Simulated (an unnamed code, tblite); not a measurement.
# FeCl naphthalocyanine (C48H24ClFeN8): spin states and exact exchange

Is the sextet the ground state of FeCl naphthalocyanine (C48H24ClFeN8)? Other spin states are computed and compared level by level.

Program: unnamed code, Gaussian basis. Level of theory: as each input shows. These are calculated values, not measurements.

Plan: quartet, relaxed (GFN1-xTB, GFN2-xTB, PBE0-D4/def2-TZVP, PBE-D4/def2-TZVP, r2SCAN-D4/def2-TZVP, BHLYP-D4/def2-TZVP, HF/STO-3G, MP2/def2-SVP); doublet, relaxed (GFN1-xTB, GFN2-xTB, PBE0-D4/def2-TZVP, PBE-D4/def2-TZVP, r2SCAN-D4/def2-TZVP, BHLYP-D4/def2-TZVP, HF/STO-3G, MP2/def2-SVP); the sextet's energies come from earlier runs.

1 further run of the same task is left out (set aside as unsound or not needed).

## 1. The structure

The geometry is that of the sextet, from an earlier relaxation (PBE-D4/def2-SVP).

82 atoms, charge 0, spin multiplicity 6.

Atoms are counted from 1 here; the program's logs count them from 0.

Bond lengths: C1–C2 1.422 Å, C1–C10 1.386 Å, C1–H57 1.101 Å, C2–C3 1.387 Å, C2–H58 1.101 Å, C3–C4 1.426 Å, C3–H59 1.101 Å, C4–C5 1.425 Å, C4–C9 1.454 Å, C5–C6 1.385 Å, C5–H60 1.100 Å, C6–C7 1.429 Å, C6–C25 1.462 Å, C7–C8 1.385 Å, C7–C11 1.462 Å, C8–C9 1.425 Å, C8–H61 1.100 Å, C9–C10 1.426 Å and more. Angles: C2–C1–C10 120.3°, C2–C1–H57 119.7°, C10–C1–H57 120.0°, C1–C2–C3 120.3°, C1–C2–H58 119.7°, C3–C2–H58 120.0°, C2–C3–C4 121.1°, C2–C3–H59 120.4°, C4–C3–H59 118.5°, C3–C4–C5 121.5°, C3–C4–C9 118.6°, C5–C4–C9 119.9°, C4–C5–C6 118.6°, C4–C5–H60 120.7°, C6–C5–H60 120.7°, C5–C6–C7 121.5°, C5–C6–C25 132.3°, C7–C6–C25 106.2° and more.

Formally the metal is d5. No spin-orbit coupling is included.

## 2. Relaxing the quartet

Input file in.yaml:

```yaml
crystal:
  periodic: [false, false, false]
  atoms:
    - {symbol: C, position_ang: [0.696609, 8.987326, -0.830296]}
    - {symbol: C, position_ang: [-0.725201, 8.985035, -0.832692]}
    - {symbol: C, position_ang: [-1.422425, 7.800681, -0.649469]}
    - {symbol: C, position_ang: [-0.738040, 6.563678, -0.458919]}
    - {symbol: C, position_ang: [-1.446756, 5.340954, -0.277539]}
    - {symbol: C, position_ang: [-0.722304, 4.173784, -0.102475]}
    - {symbol: C, position_ang: [0.707089, 4.176086, -0.101292]}
    - {symbol: C, position_ang: [1.428309, 5.345474, -0.274417]}
    - {symbol: C, position_ang: [0.716179, 6.566127, -0.456799]}
    - {symbol: C, position_ang: [1.397141, 7.805148, -0.645728]}
    - {symbol: C, position_ang: [1.118457, 2.786517, 0.094738]}
    - {symbol: N, position_ang: [2.387766, 2.399070, 0.137304]}
    - {symbol: C, position_ang: [2.774610, 1.129186, 0.196439]}
    - {symbol: N, position_ang: [1.975508, 0.003473, 0.166764]}
    - {symbol: C, position_ang: [2.779005, -1.120153, 0.193221]}
    - {symbol: N, position_ang: [2.395422, -2.390422, 0.131706]}
    - {symbol: C, position_ang: [1.127504, -2.782567, 0.089437]}
    - {symbol: N, position_ang: [0.002201, -1.992540, 0.204428]}
    - {symbol: C, position_ang: [-1.120438, -2.786643, 0.088329]}
    - {symbol: N, position_ang: [-2.389395, -2.398248, 0.130320]}
    - {symbol: C, position_ang: [-2.776897, -1.129082, 0.192448]}
    - {symbol: N, position_ang: [-1.977356, -0.002850, 0.166841]}
    - {symbol: C, position_ang: [-2.780201, 1.120114, 0.195546]}
    - {symbol: N, position_ang: [-2.397388, 2.391256, 0.135929]}
    - {symbol: C, position_ang: [-1.129364, 2.782857, 0.093782]}
    - {symbol: N, position_ang: [-0.004216, 1.992607, 0.207987]}
    - {symbol: C, position_ang: [-4.182274, 0.707959, 0.257853]}
    - {symbol: C, position_ang: [-5.364473, 1.429145, 0.290015]}
    - {symbol: C, position_ang: [-6.598290, 0.716732, 0.326633]}
    - {symbol: C, position_ang: [-7.851595, 1.397639, 0.364714]}
    - {symbol: C, position_ang: [-9.047833, 0.696710, 0.396946]}
    - {symbol: C, position_ang: [-9.045706, -0.725072, 0.393433]}
    - {symbol: C, position_ang: [-7.847323, -1.422218, 0.357926]}
    - {symbol: C, position_ang: [-6.596103, -0.737406, 0.323373]}
    - {symbol: C, position_ang: [-5.360143, -1.445980, 0.284132]}
    - {symbol: C, position_ang: [-4.180060, -0.721189, 0.255273]}
    - {symbol: C, position_ang: [-0.708635, -4.175884, -0.108634]}
    - {symbol: C, position_ang: [-1.428619, -5.346197, -0.281694]}
    - {symbol: C, position_ang: [-0.715424, -6.566670, -0.460250]}
    - {symbol: C, position_ang: [-1.395418, -7.806643, -0.647012]}
    - {symbol: C, position_ang: [-0.693919, -8.989088, -0.825397]}
    - {symbol: C, position_ang: [0.727935, -8.986369, -0.822725]}
    - {symbol: C, position_ang: [1.424288, -7.801066, -0.643125]}
    - {symbol: C, position_ang: [0.738828, -6.563898, -0.458389]}
    - {symbol: C, position_ang: [1.446352, -5.340279, -0.279073]}
    - {symbol: C, position_ang: [0.720859, -4.173220, -0.107673]}
    - {symbol: C, position_ang: [4.180741, -0.707348, 0.255717]}
    - {symbol: C, position_ang: [5.363335, -1.428089, 0.284511]}
    - {symbol: C, position_ang: [6.596842, -0.715247, 0.322687]}
    - {symbol: C, position_ang: [7.850529, -1.395599, 0.356249]}
    - {symbol: C, position_ang: [9.046362, -0.694110, 0.391347]}
    - {symbol: C, position_ang: [9.043513, 0.727676, 0.395123]}
    - {symbol: C, position_ang: [7.844821, 1.424332, 0.363049]}
    - {symbol: C, position_ang: [6.593954, 0.738929, 0.325970]}
    - {symbol: C, position_ang: [5.357648, 1.446981, 0.290045]}
    - {symbol: C, position_ang: [4.177953, 0.721704, 0.258102]}
    - {symbol: H, position_ang: [1.240524, 9.933160, -0.975114]}
    - {symbol: H, position_ang: [-1.271900, 9.928869, -0.980007]}
    - {symbol: H, position_ang: [-2.523540, 7.796522, -0.650433]}
    - {symbol: H, position_ang: [-2.547022, 5.324729, -0.277740]}
    - {symbol: H, position_ang: [2.528612, 5.332520, -0.272665]}
    - {symbol: H, position_ang: [2.498274, 7.803831, -0.644627]}
    - {symbol: H, position_ang: [-5.351737, 2.529437, 0.286583]}
    - {symbol: H, position_ang: [-7.850886, 2.498791, 0.367317]}
    - {symbol: H, position_ang: [-10.004813, 1.240461, 0.425486]}
    - {symbol: H, position_ang: [-10.001075, -1.271639, 0.418825]}
    - {symbol: H, position_ang: [-7.843034, -2.523360, 0.355018]}
    - {symbol: H, position_ang: [-5.344197, -2.546216, 0.276026]}
    - {symbol: H, position_ang: [-2.528938, -5.334540, -0.281068]}
    - {symbol: H, position_ang: [-2.496549, -7.806366, -0.647584]}
    - {symbol: H, position_ang: [-1.237152, -9.935553, -0.968210]}
    - {symbol: H, position_ang: [1.274987, -9.930640, -0.965082]}
    - {symbol: H, position_ang: [2.525391, -7.795722, -0.641361]}
    - {symbol: H, position_ang: [2.546615, -5.322461, -0.276412]}
    - {symbol: H, position_ang: [5.350805, -2.528359, 0.275565]}
    - {symbol: H, position_ang: [7.850220, -2.496732, 0.353771]}
    - {symbol: H, position_ang: [10.003704, -1.237243, 0.416181]}
    - {symbol: H, position_ang: [9.998680, 1.274662, 0.422287]}
    - {symbol: H, position_ang: [7.839974, 2.525469, 0.365640]}
    - {symbol: H, position_ang: [5.341213, 2.547198, 0.285078]}
    - {symbol: Fe, position_ang: [-0.000542, -0.000771, 0.742787]}
    - {symbol: Cl, position_ang: [0.001423, 0.000950, 2.938116]}
basis:
  gaussian: {orbitals: def2-SVP, fitting: {mean_field: def2-universal-jkfit}}
magnetization: {spin_polarized: true, initial_magnetization: 3}
hamiltonian: {xc: pbe, dispersion: d4}
scf: {lower_state_search: "off"}
output: {orbitals: {seedname: orbitals}}
relax: {f_tol: 0.03, max_steps: 70}
```

On the command line:

```sh
$ dft run in.yaml --threads 11 --pin off --events-out ev --progress --plain --max-ram 174080MiB --backend cuda --devices 0, --max-vram 75GiB
```

The log of the run:

```text
Functional definition: PBE
  name "PBE"
  cite "Perdew, Burke & Ernzerhof, Phys. Rev. Lett. 77, 3865 (1996) doi:10.1103/PhysRevLett.77.3865"
  parent pbe
  parameter kappa = 0.804
  parameter beta = 0.06672455060314922
  exchange = pbe_x(kappa = kappa, mu = beta*pi^2/3)
  correlation = pbe_c(beta = beta)
these checks for a lower state are left out or cut short: stability, starts, cluster_reference, orbital_swaps, neighbouring_geometries, increment
5040 factors; integrals over basis functions are off by at most 2.1e-1 eV
mean field evaluation 1: about -108786.9103 eV, gradient 1.1e2 eV
mean field evaluation 2: about -108200.6973 eV, gradient 3.4e2 eV
mean field evaluation 4: about -108634.7027 eV, gradient 2.1e2 eV
mean field evaluation 8: about -108862.6726 eV, gradient 1.5e0 eV
mean field evaluation 16: about -108864.7219 eV, gradient 2.9e-6 eV
mean field -108864.72194357 eV, -4000.7047402673 hartree, gradient 4.7e-6 eV, S^2 3.787225; 0 other end points of the search recorded, 0 dependent functions left out
the calculation of the forces begins
reference -108864.72206783 eV, -4000.7047448339 hartree; 207, 204 occupied and 746, 749 virtual orbitals, 5040 factors
relax step   1: F+E_penalty+E_count = -108869.11573335 eV  Δ(F+E_penalty+E_count) = +0.000e0 eV  max|allowed force component| = 2.109e0 eV/Å  Δτ_max = 0.0000 Å  (68 SCF iters, accepted)
[... from here on, the SCF cycles and remarks between the steps are left out ...]
relax step   2: F+E_penalty+E_count = -108869.42921164 eV  Δ(F+E_penalty+E_count) = -3.135e-1 eV  max|allowed force component| = 8.568e-1 eV/Å  Δτ_max = 0.1953 Å  (34 SCF iters, accepted)
relax step   3: F+E_penalty+E_count = -108869.50197039 eV  Δ(F+E_penalty+E_count) = -7.276e-2 eV  max|allowed force component| = 2.408e-1 eV/Å  Δτ_max = 0.0962 Å  (28 SCF iters, accepted)
relax step   4: F+E_penalty+E_count = -108869.51061591 eV  Δ(F+E_penalty+E_count) = -8.646e-3 eV  max|allowed force component| = 5.965e-2 eV/Å  Δτ_max = 0.0243 Å  (26 SCF iters, accepted)
relax step   5: F+E_penalty+E_count = -108869.51293770 eV  Δ(F+E_penalty+E_count) = -2.322e-3 eV  max|allowed force component| = 2.970e-2 eV/Å  Δτ_max = 0.0226 Å  (26 SCF iters, accepted)
relax step   6: F+E_penalty+E_count = -108869.51463963 eV  Δ(F+E_penalty+E_count) = -1.702e-3 eV  max|allowed force component| = 3.840e-2 eV/Å  Δτ_max = 0.0442 Å  (25 SCF iters, accepted)
relax step   7: F+E_penalty+E_count = -108869.51731219 eV  Δ(F+E_penalty+E_count) = -2.673e-3 eV  max|allowed force component| = 5.699e-2 eV/Å  Δτ_max = 0.1104 Å  (26 SCF iters, accepted)
relax step   8: F+E_penalty+E_count = -108869.51946070 eV  Δ(F+E_penalty+E_count) = -2.149e-3 eV  max|allowed force component| = 6.535e-2 eV/Å  Δτ_max = 0.1250 Å  (25 SCF iters, accepted)
relax step   9: F+E_penalty+E_count = -108869.52087246 eV  Δ(F+E_penalty+E_count) = -1.412e-3 eV  max|allowed force component| = 4.287e-2 eV/Å  Δτ_max = 0.0758 Å  (24 SCF iters, accepted)
relax step  10: F+E_penalty+E_count = -108869.52198607 eV  Δ(F+E_penalty+E_count) = -1.114e-3 eV  max|allowed force component| = 3.268e-2 eV/Å  Δτ_max = 0.0612 Å  (25 SCF iters, accepted)
relax step  11: F+E_penalty+E_count = -108869.52273200 eV  Δ(F+E_penalty+E_count) = -7.459e-4 eV  max|allowed force component| = 1.764e-2 eV/Å  Δτ_max = 0.0561 Å  (25 SCF iters, accepted)
relax step  12: F+E_penalty+E_count = -108869.52380988 eV  Δ(F+E_penalty+E_count) = -1.078e-3 eV  max|allowed force component| = 4.133e-2 eV/Å  Δτ_max = 0.0989 Å  (25 SCF iters, accepted)
relax step  13: F+E_penalty+E_count = -108869.52524843 eV  Δ(F+E_penalty+E_count) = -1.439e-3 eV  max|allowed force component| = 5.393e-2 eV/Å  Δτ_max = 0.1356 Å  (26 SCF iters, accepted)
relax step  14: F+E_penalty+E_count = -108869.52657597 eV  Δ(F+E_penalty+E_count) = -1.328e-3 eV  max|allowed force component| = 4.270e-2 eV/Å  Δτ_max = 0.1348 Å  (25 SCF iters, accepted)
relax step  15: F+E_penalty+E_count = -108869.52747667 eV  Δ(F+E_penalty+E_count) = -9.007e-4 eV  max|allowed force component| = 2.610e-2 eV/Å  Δτ_max = 0.0817 Å  (24 SCF iters, accepted)
relax step  16: F+E_penalty+E_count = -108869.52783831 eV  Δ(F+E_penalty+E_count) = -3.616e-4 eV  max|allowed force component| = 2.369e-2 eV/Å  Δτ_max = 0.0409 Å  (26 SCF iters, accepted)
Total energy: -108869.52796220 eV, -4000.8813581945 hartree
Atom 0 at     0.695783     9.023784    -0.074750 Å, force     0.000535     0.007349     0.006553 eV/Å
Atom 1 at    -0.727022     9.021407    -0.075150 Å, force    -0.000486     0.007961     0.006275 eV/Å
Atom 2 at    -1.423877     7.823656    -0.060347 Å, force    -0.004257    -0.002735     0.000493 eV/Å
Atom 3 at    -0.739318     6.571158    -0.044572 Å, force     0.003442     0.006179     0.001758 eV/Å
Atom 4 at    -1.448106     5.336859    -0.028743 Å, force     0.000998    -0.005079    -0.002095 eV/Å
Atom 5 at    -0.720189     4.157319    -0.010858 Å, force    -0.002924     0.003744    -0.001604 eV/Å
Atom 6 at     0.705131     4.159720    -0.010605 Å, force     0.003008     0.003149    -0.002451 eV/Å
Atom 7 at     1.429131     5.341659    -0.028118 Å, force    -0.001156    -0.004514    -0.001276 eV/Å
Atom 8 at     0.716245     6.573602    -0.043890 Å, force    -0.003495     0.005311    -0.005950 eV/Å
Atom 9 at     1.396626     7.828360    -0.059595 Å, force     0.004218    -0.002136     0.001422 eV/Å
Atom 10 at     1.115652     2.762209     0.007916 Å, force     0.003192    -0.002475     0.005847 eV/Å
Atom 11 at     2.387313     2.396088     0.011257 Å, force    -0.011631    -0.013875    -0.001862 eV/Å
Atom 12 at     2.757659     1.125581     0.008527 Å, force    -0.000655     0.008217     0.005609 eV/Å
Atom 13 at     1.947210     0.003400     0.015220 Å, force     0.010485     0.000104    -0.002910 eV/Å
Atom 14 at     2.761606    -1.115951     0.007912 Å, force    -0.002385    -0.008295     0.005887 eV/Å
Atom 15 at     2.395511    -2.387681     0.010444 Å, force    -0.010445     0.013414    -0.001703 eV/Å
Atom 16 at     1.125117    -2.758142     0.007458 Å, force     0.002317     0.002238     0.005777 eV/Å
Atom 17 at     0.002865    -1.947650     0.014685 Å, force     0.000423    -0.012247    -0.002150 eV/Å
Atom 18 at    -1.116545    -2.762069     0.007370 Å, force    -0.002828     0.003131     0.005534 eV/Å
Atom 19 at    -2.388191    -2.395911     0.010405 Å, force     0.010255     0.012657    -0.001589 eV/Å
Atom 20 at    -2.758622    -1.125444     0.008037 Å, force     0.002994    -0.007511     0.005909 eV/Å
Atom 21 at    -1.948025    -0.003288     0.015383 Å, force    -0.011899    -0.000175    -0.003109 eV/Å
Atom 22 at    -2.762317     1.116128     0.008567 Å, force     0.000932     0.007945     0.005384 eV/Å
Atom 23 at    -2.396349     2.387902     0.011068 Å, force     0.011561    -0.013324    -0.001747 eV/Å
Atom 24 at    -1.125966     2.758429     0.007733 Å, force    -0.003304    -0.003378     0.005948 eV/Å
Atom 25 at    -0.003783     1.947864     0.015045 Å, force     0.000162     0.011177    -0.002044 eV/Å
Atom 26 at    -4.159818     0.705688    -0.009098 Å, force    -0.009151     0.004063    -0.002354 eV/Å
Atom 27 at    -5.341827     1.429821    -0.025730 Å, force     0.003609    -0.005823    -0.002231 eV/Å
Atom 28 at    -6.573964     0.717006    -0.040858 Å, force    -0.006814     0.000720     0.000568 eV/Å
Atom 29 at    -7.828829     1.397587    -0.054844 Å, force     0.000987    -0.002116     0.001730 eV/Å
Atom 30 at    -9.024487     0.696774    -0.068633 Å, force    -0.000100     0.002536    -0.001337 eV/Å
Atom 31 at    -9.022226    -0.726035    -0.069707 Å, force    -0.000153    -0.002763     0.003987 eV/Å
Atom 32 at    -7.824350    -1.423072    -0.056378 Å, force     0.000646     0.002061     0.001312 eV/Å
Atom 33 at    -6.571632    -0.738544    -0.041485 Å, force    -0.007285    -0.000692    -0.000728 eV/Å
Atom 34 at    -5.337246    -1.447481    -0.026884 Å, force     0.003691     0.005141    -0.001820 eV/Å
Atom 35 at    -4.157492    -0.719664    -0.009575 Å, force    -0.009581    -0.003439    -0.002626 eV/Å
Atom 36 at    -0.705942    -4.159568    -0.011016 Å, force    -0.002762    -0.003204    -0.001092 eV/Å
Atom 37 at    -1.429767    -5.341626    -0.028605 Å, force     0.000747     0.004826    -0.002622 eV/Å
Atom 38 at    -0.716723    -6.573479    -0.044150 Å, force     0.003419    -0.005498     0.003173 eV/Å
Atom 39 at    -1.396945    -7.828338    -0.059272 Å, force    -0.003966     0.002527     0.006380 eV/Å
Atom 40 at    -0.695912    -9.023653    -0.072512 Å, force     0.000261    -0.007970    -0.015878 eV/Å
Atom 41 at     0.726892    -9.021103    -0.074433 Å, force    -0.000118    -0.006663     0.023688 eV/Å
Atom 42 at     1.423569    -7.823264    -0.059193 Å, force     0.005022     0.002205     0.002206 eV/Å
Atom 43 at     0.738843    -6.570890    -0.043339 Å, force    -0.003720    -0.004862    -0.009195 eV/Å
Atom 44 at     1.447463    -5.336487    -0.028011 Å, force    -0.001222     0.004455    -0.000604 eV/Å
Atom 45 at     0.719379    -4.157057    -0.010753 Å, force     0.003198    -0.002669    -0.003057 eV/Å
Atom 46 at     4.159092    -0.705429    -0.009784 Å, force     0.009462    -0.003400    -0.001918 eV/Å
Atom 47 at     5.341295    -1.429248    -0.027209 Å, force    -0.003479     0.005397    -0.002846 eV/Å
Atom 48 at     6.573271    -0.716125    -0.042004 Å, force     0.007170    -0.000822     0.001950 eV/Å
Atom 49 at     7.828290    -1.396417    -0.056916 Å, force    -0.000453     0.002061     0.005451 eV/Å
Atom 50 at     9.023821    -0.695345    -0.069561 Å, force    -0.000084    -0.002849    -0.008718 eV/Å
Atom 51 at     9.021252     0.727462    -0.069570 Å, force    -0.000354     0.002752     0.006542 eV/Å
Atom 52 at     7.823222     1.424240    -0.055498 Å, force    -0.000573    -0.002537     0.003751 eV/Å
Atom 53 at     6.570667     0.739419    -0.041008 Å, force     0.006914     0.000975    -0.003240 eV/Å
Atom 54 at     5.336115     1.448060    -0.025791 Å, force    -0.003427    -0.005922    -0.002220 eV/Å
Atom 55 at     4.156569     0.719926    -0.009170 Å, force     0.009068     0.003979    -0.002663 eV/Å
Atom 56 at     1.238993     9.981358    -0.083621 Å, force    -0.005418    -0.013390    -0.005184 eV/Å
Atom 57 at    -1.273410     9.977178    -0.084601 Å, force     0.005563    -0.013727    -0.004009 eV/Å
Atom 58 at    -2.525027     7.819193    -0.059079 Å, force     0.000666     0.000180    -0.001060 eV/Å
Atom 59 at    -2.548183     5.319279    -0.029001 Å, force    -0.000317     0.001149     0.000142 eV/Å
Atom 60 at     2.529259     5.327688    -0.028203 Å, force     0.000362     0.001302     0.000843 eV/Å
Atom 61 at     2.497783     7.827559    -0.058131 Å, force    -0.000642     0.000234     0.000041 eV/Å
Atom 62 at    -5.327891     2.529938    -0.025445 Å, force    -0.000642     0.000635     0.000445 eV/Å
Atom 63 at    -7.827916     2.498738    -0.053217 Å, force    -0.000240    -0.000518    -0.000500 eV/Å
Atom 64 at    -9.982136     1.239851    -0.078187 Å, force     0.014364    -0.004182    -0.000683 eV/Å
Atom 65 at    -9.978159    -1.272161    -0.079510 Å, force     0.014887     0.004607    -0.002003 eV/Å
Atom 66 at    -7.820057    -2.524218    -0.055794 Å, force     0.000255     0.000554    -0.000804 eV/Å
Atom 67 at    -5.320007    -2.547554    -0.027560 Å, force    -0.000108    -0.000555     0.000658 eV/Å
Atom 68 at    -2.529899    -5.327857    -0.028654 Å, force    -0.000319    -0.001129    -0.000301 eV/Å
Atom 69 at    -2.498097    -7.827747    -0.058187 Å, force     0.000483     0.000036    -0.000401 eV/Å
Atom 70 at    -1.238907    -9.981302    -0.083232 Å, force     0.004634     0.012768     0.001716 eV/Å
Atom 71 at     1.273424    -9.976760    -0.082001 Å, force    -0.005153     0.012433    -0.008904 eV/Å
Atom 72 at     2.524720    -7.818653    -0.056977 Å, force    -0.000756    -0.000144    -0.002770 eV/Å
Atom 73 at     2.547535    -5.318705    -0.028333 Å, force     0.000354    -0.001286     0.001228 eV/Å
Atom 74 at     5.327804    -2.529370    -0.027886 Å, force     0.000007    -0.000645     0.000460 eV/Å
Atom 75 at     7.827696    -2.497571    -0.056295 Å, force    -0.000186     0.000536    -0.001233 eV/Å
Atom 76 at     9.981585    -1.238244    -0.080563 Å, force    -0.015059     0.004688     0.001809 eV/Å
Atom 77 at     9.977065     1.273767    -0.078732 Å, force    -0.014329    -0.004113    -0.002477 eV/Å
Atom 78 at     7.818603     2.525380    -0.053399 Å, force     0.000202    -0.000490    -0.002045 eV/Å
Atom 79 at     5.318465     2.548121    -0.025674 Å, force     0.000619     0.000722     0.001012 eV/Å
Atom 80 at    -0.000466    -0.000001     0.301331 Å, force     0.001052     0.001178    -0.005317 eV/Å
Atom 81 at     0.000110     0.000047     2.534637 Å, force    -0.000287    -0.000145     0.001841 eV/Å
Dipole moment:     0.000016     0.000180    -0.527392 e Å
Checks for a lower state left out: stability, starts, cluster_reference, orbital_swaps, neighbouring_geometries, increment
```

Wall time 92 s (1 × H100 with 11 threads of AMD EPYC 7R13, shared host); peak host memory 1.5 GiB.

Along the way:

```tsv
step	energy from step 1 (eV)	largest force component (eV/Å)
1	0.0000	2.1086
2	-0.3135	0.8568
3	-0.3862	0.2408
4	-0.3949	0.0597
5	-0.3972	0.0297
6	-0.3989	0.0384
7	-0.4016	0.0570
8	-0.4037	0.0653
9	-0.4051	0.0429
10	-0.4063	0.0327
11	-0.4070	0.0176
12	-0.4081	0.0413
13	-0.4095	0.0539
14	-0.4108	0.0427
15	-0.4117	0.0261
16	-0.4121	0.0237
```

The force was under the threshold of 0.03 eV/Å already at step 5, but the program went on to step 16.

Close pairs (by a distance rule), those that changed most:

```tsv
bond	before (Å)	after (Å)	change (Å)
N26–Fe81	2.064	1.969	-0.095
N18–Fe81	2.063	1.969	-0.095
N22–Fe81	2.059	1.968	-0.091
N14–Fe81	2.058	1.969	-0.090
Fe81–Cl82	2.195	2.233	+0.038
C23–C27	1.463	1.457	-0.006
C13–C56	1.463	1.457	-0.006
C21–C36	1.463	1.457	-0.006
```

## 3. Quartet, GFN1-xTB

Tight binding, by tblite at 300 K electronic temperature and without a spin-polarisation term:

```python
tblite.interface.Calculator('GFN1-xTB', numbers, positions, charge=0, uhf=3).singlepoint()
```

Energy -4006.8065 eV; 2 s.

## 4. Quartet, GFN2-xTB

Tight binding, by tblite at 300 K electronic temperature and without a spin-polarisation term:

```python
tblite.interface.Calculator('GFN2-xTB', numbers, positions, charge=0, uhf=3).singlepoint()
```

Energy -3981.4747 eV; 1.4 s.

(Continued in part 2 of 4.)
